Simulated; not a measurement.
# C₁₀H₁₉NO₂Zr: a spread of methods and bases, part 2 of 2

Gaussian basis; the settings change from run to run.

### 7 wB97/def2-TZVP

Input file in.yaml:

```yaml
crystal:
  periodic: [false, false, false]
  atoms:
    - {symbol: C, position_ang: [-1.817937, 3.115600, 0.500122]}
    - {symbol: O, position_ang: [-1.524870, 1.770098, 0.372286]}
    - {symbol: Zr, position_ang: [-0.575664, 0.190431, -0.232197]}
    - {symbol: O, position_ang: [-1.694339, -0.862917, -1.415924]}
    - {symbol: C, position_ang: [-2.117610, -1.439067, -2.599761]}
    - {symbol: N, position_ang: [-0.452264, -0.966997, 1.460782]}
    - {symbol: C, position_ang: [-0.262256, -0.428232, 2.780372]}
    - {symbol: C, position_ang: [-0.388506, -2.403293, 1.439794]}
    - {symbol: C, position_ang: [0.949329, 1.801888, -1.511452]}
    - {symbol: C, position_ang: [0.880530, 0.637640, -2.290768]}
    - {symbol: C, position_ang: [1.496250, -0.409198, -1.562870]}
    - {symbol: C, position_ang: [1.972861, 0.110969, -0.338116]}
    - {symbol: C, position_ang: [2.775368, -0.620346, 0.683761]}
    - {symbol: C, position_ang: [1.607956, 1.475820, -0.301138]}
    - {symbol: H, position_ang: [-0.972358, 3.743818, 0.187403]}
    - {symbol: H, position_ang: [-2.686515, 3.388851, -0.111225]}
    - {symbol: H, position_ang: [-2.051155, 3.361998, 1.543093]}
    - {symbol: H, position_ang: [-2.963523, -0.886344, -3.026186]}
    - {symbol: H, position_ang: [-2.443415, -2.472488, -2.430621]}
    - {symbol: H, position_ang: [-1.313527, -1.458468, -3.348504]}
    - {symbol: H, position_ang: [0.715199, -0.703224, 3.209944]}
    - {symbol: H, position_ang: [-0.326803, 0.663633, 2.768568]}
    - {symbol: H, position_ang: [-1.031774, -0.792054, 3.478661]}
    - {symbol: H, position_ang: [-1.161637, -2.850227, 2.083715]}
    - {symbol: H, position_ang: [-0.549912, -2.785832, 0.427847]}
    - {symbol: H, position_ang: [0.582940, -2.786274, 1.793755]}
    - {symbol: H, position_ang: [0.542452, 2.768568, -1.771122]}
    - {symbol: H, position_ang: [0.411092, 0.545103, -3.259513]}
    - {symbol: H, position_ang: [1.602851, -1.433805, -1.892945]}
    - {symbol: H, position_ang: [2.522403, -1.681224, 0.707554]}
    - {symbol: H, position_ang: [3.843469, -0.538890, 0.459319]}
    - {symbol: H, position_ang: [2.615818, -0.214205, 1.683590]}
    - {symbol: H, position_ang: [1.815539, 2.158660, 0.511764]}
basis:
  gaussian: {orbitals: def2-TZVP}
hamiltonian: {xc: {name: wB97}}
```

Command:

```sh
$ dft run in.yaml --threads 11 --pin off --events-out ev --progress --plain --max-ram 166912MiB --backend cuda --devices 0, --max-vram 75GiB
```

Log:

```text
Functional definition: wB97
  name "wB97"
  cite "Chai & Head-Gordon, J. Chem. Phys. 128, 084106 (2008) doi:10.1063/1.2834918"
  cite "Becke, J. Chem. Phys. 107, 8554 (1997) doi:10.1063/1.475007"
  parameter omega = 0.4/bohr
  parameter cx1 = 1.13116
  parameter cx2 = -2.74915
  parameter cx3 = 12.0900
  parameter cx4 = -5.71642
  parameter css1 = -2.55352
  parameter css2 = 11.8926
  parameter css3 = -26.9452
  parameter css4 = 17.0927
  parameter cos1 = 3.99051
  parameter cos2 = -17.0066
  parameter cos3 = 1.07292
  parameter cos4 = 8.88211
  # The coefficients of nought are those of the uniform gas.
  exchange = spin_sum(e_x_unif_sr(omega)*poly(b97_u_x, 1, cx1, cx2, cx3, cx4)) + exact_x_lr(omega)
  correlation = spin_sum(e_c_pw_same_spin*poly(b97_u_same, 1, css1, css2, css3, css4))
      + integral(e_c_pw_opposite_spin*poly(b97_u_opposite, 1, cos1, cos2, cos3, cos4))
3414 factors; their error is unknown
1162 factors; integrals over basis functions are off by at most 1.3e-5 eV
mean field evaluation 1: about -17535.0622 eV, gradient 9.2e1 eV
mean field evaluation 2: about -17533.1331 eV, gradient 1.0e2 eV
mean field evaluation 4: about -17552.0846 eV, gradient 4.7e0 eV
mean field evaluation 8: about -17552.1577 eV, gradient 1.5e-1 eV
mean field evaluation 16: about -17552.0529 eV, gradient 9.2e-4 eV
mean field -17552.05292600 eV, -645.0260478217 hartree, gradient 8.1e-5 eV, S^2 0.000000; 0 other end points of the search recorded, 0 dependent functions left out
reference -17552.05290676 eV, -645.0260471146 hartree; 57, 57 occupied and 500, 500 virtual orbitals, 3414 factors
Total energy: -17552.05290676 eV, -645.0260471146 hartree
```

Wall time 3.7 s (1 × H100 with 11 threads, shared host).

### 8 BHLYP/def2-mTZVP

Set apart from the defaults: charge -1, multiplicity 2, D3(BJ) dispersion, high accuracy, the search for lower states set to light.

Edit in.yaml of step 7 so:

```diff
@@ -37,3 +37,7 @@
 basis:
-  gaussian: {orbitals: def2-TZVP}
-hamiltonian: {xc: {name: wB97}}
+  gaussian: {orbitals: def2-mTZVP}
+total_charge: -1
+magnetization: {spin_polarized: true, initial_magnetization: 1}
+hamiltonian: {xc: {name: BHLYP}, dispersion: d3bj}
+accuracy: high
+scf: {lower_state_search: light}
```

The command is unchanged.

Log:

```text
Functional definition: BHLYP
  name "BHLYP"
  cite "Becke, J. Chem. Phys. 98, 1372 (1993) doi:10.1063/1.464304"
  cite "Becke, Phys. Rev. A 38, 3098 (1988) doi:10.1103/PhysRevA.38.3098"
  cite "Lee, Yang & Parr, Phys. Rev. B 37, 785 (1988) doi:10.1103/PhysRevB.37.785"
  parameter a = 0.5
  exchange = (1 - a)*b88_x + a*exact_x
  correlation = lyp_c
7468 factors; integrals over basis functions are off by at most 8.0e-8 eV
mean field evaluation 1: about -17518.8091 eV, gradient 6.7e1 eV
mean field evaluation 2: about -17506.6673 eV, gradient 8.6e1 eV
mean field evaluation 4: about -17538.9250 eV, gradient 5.2e0 eV
mean field evaluation 8: about -17539.3532 eV, gradient 1.2e0 eV
mean field evaluation 16: about -17539.4163 eV, gradient 1.1e-1 eV
mean field evaluation 32: about -17539.4188 eV, gradient 2.3e-4 eV
mean field evaluation 64: about -17539.4188 eV, gradient 5.4e-7 eV
mean field evaluation 96: about -17539.4101 eV, gradient 6.8e-1 eV
mean field -17539.41884210 eV, -644.5617538020 hartree, gradient 6.8e-8 eV, S^2 0.752919; 6 other end points of the search recorded, 0 dependent functions left out
reference -17539.41889236 eV, -644.5617556491 hartree; 58, 57 occupied and 289, 290 virtual orbitals, 7468 factors
Total energy: -17540.87049243 eV, -644.6151009676 hartree
```

Wall time 14 s (1 × H100 with 11 threads, shared host).

⟨S²⟩ 0.753.

### 9 PBE0-DH/def2-mTZVP

This run has atoms shaken by 0.03 Å.

Input file in.yaml:

```yaml
crystal:
  periodic: [false, false, false]
  atoms:
    - {symbol: C, position_ang: [-1.812035, 3.134059, 0.516854]}
    - {symbol: O, position_ang: [-1.475240, 1.781950, 0.386005]}
    - {symbol: Zr, position_ang: [-0.571180, 0.171584, -0.277968]}
    - {symbol: O, position_ang: [-1.662987, -0.862481, -1.396003]}
    - {symbol: C, position_ang: [-2.124572, -1.412955, -2.568706]}
    - {symbol: N, position_ang: [-0.501029, -0.937475, 1.457703]}
    - {symbol: C, position_ang: [-0.223755, -0.438273, 2.795622]}
    - {symbol: C, position_ang: [-0.334323, -2.382759, 1.415065]}
    - {symbol: C, position_ang: [0.941989, 1.804599, -1.529304]}
    - {symbol: C, position_ang: [0.884512, 0.563687, -2.250415]}
    - {symbol: C, position_ang: [1.500477, -0.385956, -1.571145]}
    - {symbol: C, position_ang: [1.964021, 0.071689, -0.325529]}
    - {symbol: C, position_ang: [2.784625, -0.595769, 0.635619]}
    - {symbol: C, position_ang: [1.626148, 1.420426, -0.279784]}
    - {symbol: H, position_ang: [-0.972164, 3.717505, 0.208780]}
    - {symbol: H, position_ang: [-2.708963, 3.368494, -0.118811]}
    - {symbol: H, position_ang: [-2.000230, 3.316723, 1.566889]}
    - {symbol: H, position_ang: [-2.987371, -0.870923, -3.030029]}
    - {symbol: H, position_ang: [-2.435405, -2.443545, -2.424324]}
    - {symbol: H, position_ang: [-1.338343, -1.418122, -3.324762]}
    - {symbol: H, position_ang: [0.760053, -0.685627, 3.163854]}
    - {symbol: H, position_ang: [-0.299362, 0.613654, 2.748367]}
    - {symbol: H, position_ang: [-1.014808, -0.786278, 3.506346]}
    - {symbol: H, position_ang: [-1.152318, -2.779017, 2.100706]}
    - {symbol: H, position_ang: [-0.570339, -2.758819, 0.437840]}
    - {symbol: H, position_ang: [0.620067, -2.809130, 1.749044]}
    - {symbol: H, position_ang: [0.550321, 2.758267, -1.774854]}
    - {symbol: H, position_ang: [0.416431, 0.580915, -3.259207]}
    - {symbol: H, position_ang: [1.576876, -1.437928, -1.924313]}
    - {symbol: H, position_ang: [2.510298, -1.752395, 0.719068]}
    - {symbol: H, position_ang: [3.881653, -0.509402, 0.513014]}
    - {symbol: H, position_ang: [2.629988, -0.194752, 1.718520]}
    - {symbol: H, position_ang: [1.772173, 2.151806, 0.514750]}
basis:
  gaussian: {orbitals: def2-mTZVP}
hamiltonian: {xc: {name: PBE0-DH}}
output: {forces: true}
```

Launched as before.

Log:

```text
Functional definition: PBE0-DH
  name "PBE0-DH"
  cite "Brémond & Adamo, J. Chem. Phys. 135, 024106 (2011) doi:10.1063/1.3604569"
  cite "Perdew, Burke & Ernzerhof, Phys. Rev. Lett. 77, 3865 (1996) doi:10.1103/PhysRevLett.77.3865"
  parameter a = 1/2
  parameter c = 1/8
  exchange = (1 - a)*pbe_x + a*exact_x
  correlation = (1 - c)*pbe_c + c*(mp2_os + mp2_ss)
3411 factors; integrals over basis functions are off by at most 1.3e-3 eV
mean field evaluation 1: about -17500.2390 eV, gradient 9.9e1 eV
mean field evaluation 2: about -17500.5421 eV, gradient 9.9e1 eV
mean field evaluation 4: about -17520.3044 eV, gradient 2.1e1 eV
mean field evaluation 8: about -17521.2115 eV, gradient 1.6e0 eV
mean field evaluation 16: about -17521.2170 eV, gradient 6.7e-4 eV
mean field -17521.21698699 eV, -643.8928479643 hartree, gradient 3.9e-6 eV, S^2 0.000000; 0 other end points of the search recorded, 0 dependent functions left out
13 core orbitals not correlated: weight in the atoms' cores, before any rotation towards them, 1.000 or more for the frozen orbitals, at most 0.000 for the correlated occupied ones
reference -17521.21702583 eV, -643.8928493920 hartree; 44, 44 occupied and 290, 290 virtual orbitals, 3411 factors
second order -75.95584745 eV of doubles, -0.00000000 eV of singles
the calculation of the forces begins
Total energy: -17530.71150676 eV, -644.2417651306 hartree
Atom 0 at    -1.812035     3.134059     0.516854 Å, force    -0.692144    -1.328452    -0.556065 eV/Å
Atom 1 at    -1.475240     1.781950     0.386005 Å, force    -0.238491    -0.116867    -0.190842 eV/Å
Atom 2 at    -0.571180     0.171584    -0.277968 Å, force     0.663986     1.653274     1.938519 eV/Å
Atom 3 at    -1.662987    -0.862481    -1.396003 Å, force    -1.346347    -0.901555    -1.098932 eV/Å
Atom 4 at    -2.124572    -1.412955    -2.568706 Å, force    -0.463119     0.119884    -0.915202 eV/Å
Atom 5 at    -0.501029    -0.937475     1.457703 Å, force     1.261442    -0.777406     0.417645 eV/Å
Atom 6 at    -0.223755    -0.438273     2.795622 Å, force    -1.384480    -0.686702    -0.608331 eV/Å
Atom 7 at    -0.334323    -2.382759     1.415065 Å, force    -2.002555     0.175661     1.280326 eV/Å
Atom 8 at     0.941989     1.804599    -1.529304 Å, force     1.443936    -2.890183     2.031551 eV/Å
Atom 9 at     0.884512     0.563687    -2.250415 Å, force    -2.179510     5.253966    -3.442304 eV/Å
Atom 10 at     1.500477    -0.385956    -1.571145 Å, force     1.519107    -5.012570     1.001199 eV/Å
Atom 11 at     1.964021     0.071689    -0.325529 Å, force    -0.238744     1.385465    -0.909464 eV/Å
Atom 12 at     2.784625    -0.595769     0.635619 Å, force     0.548338    -3.052687     3.930196 eV/Å
Atom 13 at     1.626148     1.420426    -0.279784 Å, force    -1.252146     2.355295    -1.486436 eV/Å
Atom 14 at    -0.972164     3.717505     0.208780 Å, force     0.475143     0.787793    -0.295224 eV/Å
Atom 15 at    -2.708963     3.368494    -0.118811 Å, force     0.784694    -0.010019     0.740929 eV/Å
Atom 16 at    -2.000230     3.316723     1.566889 Å, force    -0.333579     0.378318     0.156037 eV/Å
Atom 17 at    -2.987371    -0.870923    -3.030029 Å, force     0.560161    -0.194182     0.647089 eV/Å
Atom 18 at    -2.435405    -2.443545    -2.424324 Å, force    -0.090857    -0.162507     0.120904 eV/Å
Atom 19 at    -1.338343    -1.418122    -3.324762 Å, force     0.115159    -0.030042    -0.085342 eV/Å
Atom 20 at     0.760053    -0.685627     3.163854 Å, force     0.365034    -0.349814     0.213989 eV/Å
Atom 21 at    -0.299362     0.613654     2.748367 Å, force    -0.055208     1.322357     0.239006 eV/Å
Atom 22 at    -1.014808    -0.786278     3.506346 Å, force     0.704270     0.062652    -0.300268 eV/Å
Atom 23 at    -1.152318    -2.779017     2.100706 Å, force     1.053591    -0.113665    -0.653974 eV/Å
Atom 24 at    -0.570339    -2.758819     0.437840 Å, force     0.021201    -0.257185    -0.566487 eV/Å
Atom 25 at     0.620067    -2.809130     1.749044 Å, force     0.042445     0.399390    -0.006614 eV/Å
Atom 26 at     0.550321     2.758267    -1.774854 Å, force    -0.273045     0.494360    -0.219250 eV/Å
Atom 27 at     0.416431     0.580915    -3.259207 Å, force     0.523416    -0.685154     0.944251 eV/Å
Atom 28 at     1.576876    -1.437928    -1.924313 Å, force     0.076711     0.928111     0.415514 eV/Å
Atom 29 at     2.510298    -1.752395     0.719068 Å, force     0.795716     2.478326    -0.265157 eV/Å
Atom 30 at     3.881653    -0.509402     0.513014 Å, force    -0.628415    -0.088709    -0.477611 eV/Å
Atom 31 at     2.629988    -0.194752     1.718520 Å, force     0.022381    -0.611351    -1.958593 eV/Å
Atom 32 at     1.772173     2.151806     0.514750 Å, force     0.201911    -0.525801    -0.041055 eV/Å
Dipole moment:     0.171146     0.039131    -0.219673 e Å
```

Wall time 5.5 s (1 × H100 with 11 threads, shared host); peak host memory 2.9 GiB.

Largest force 6.649 eV/Å, dipole 1.35 D.

### 10 The runs in one table

```csv
level,charge,multiplicity,geometry,functions,energy (eV),time
RPA/x2c-TZVPPall,0,1,shaken,748,-114137.216,12 s
CAM-B3LYP/def2-SVPD,0,1,relaxed,452,-17529.338,4 s
SVWN5/def2-SVPD,0,3,relaxed,452,-17391.486,15 s
wB97M-V/def2-mTZVPP,1,2,shaken,390,-17531.070,30 s
HSE06/def2-TZVPD,0,1,shaken,698,-17533.495,4.1 s
wB97/def2-TZVP,0,1,relaxed,557,-17552.053,3.7 s
BHLYP/def2-mTZVP,-1,2,relaxed,347,-17540.870,14 s
PBE0-DH/def2-mTZVP,0,1,shaken,347,-17530.712,5.5 s
```

### 11 Results

The summary covers parts 1 to 2.

| quantity | value |
| --- | --- |
| runs | 8 |
| quickest | wB97/def2-TZVP, 3.7 s |
| slowest | wB97M-V/def2-mTZVPP, 30 s |
| spread of total energies, same state and geometry | 22.7 eV |

What this shows: wB97M-V/def2-mTZVPP took 8 times as long as wB97/def2-TZVP. The jobs differ in tasks and options as well as level. The totals spread over 23 eV; they can't be compared across methods or bases.

Hardware for the timed runs behind this: one NVIDIA H100 GPU, with 11 threads (processor not recorded). The program was a development build.
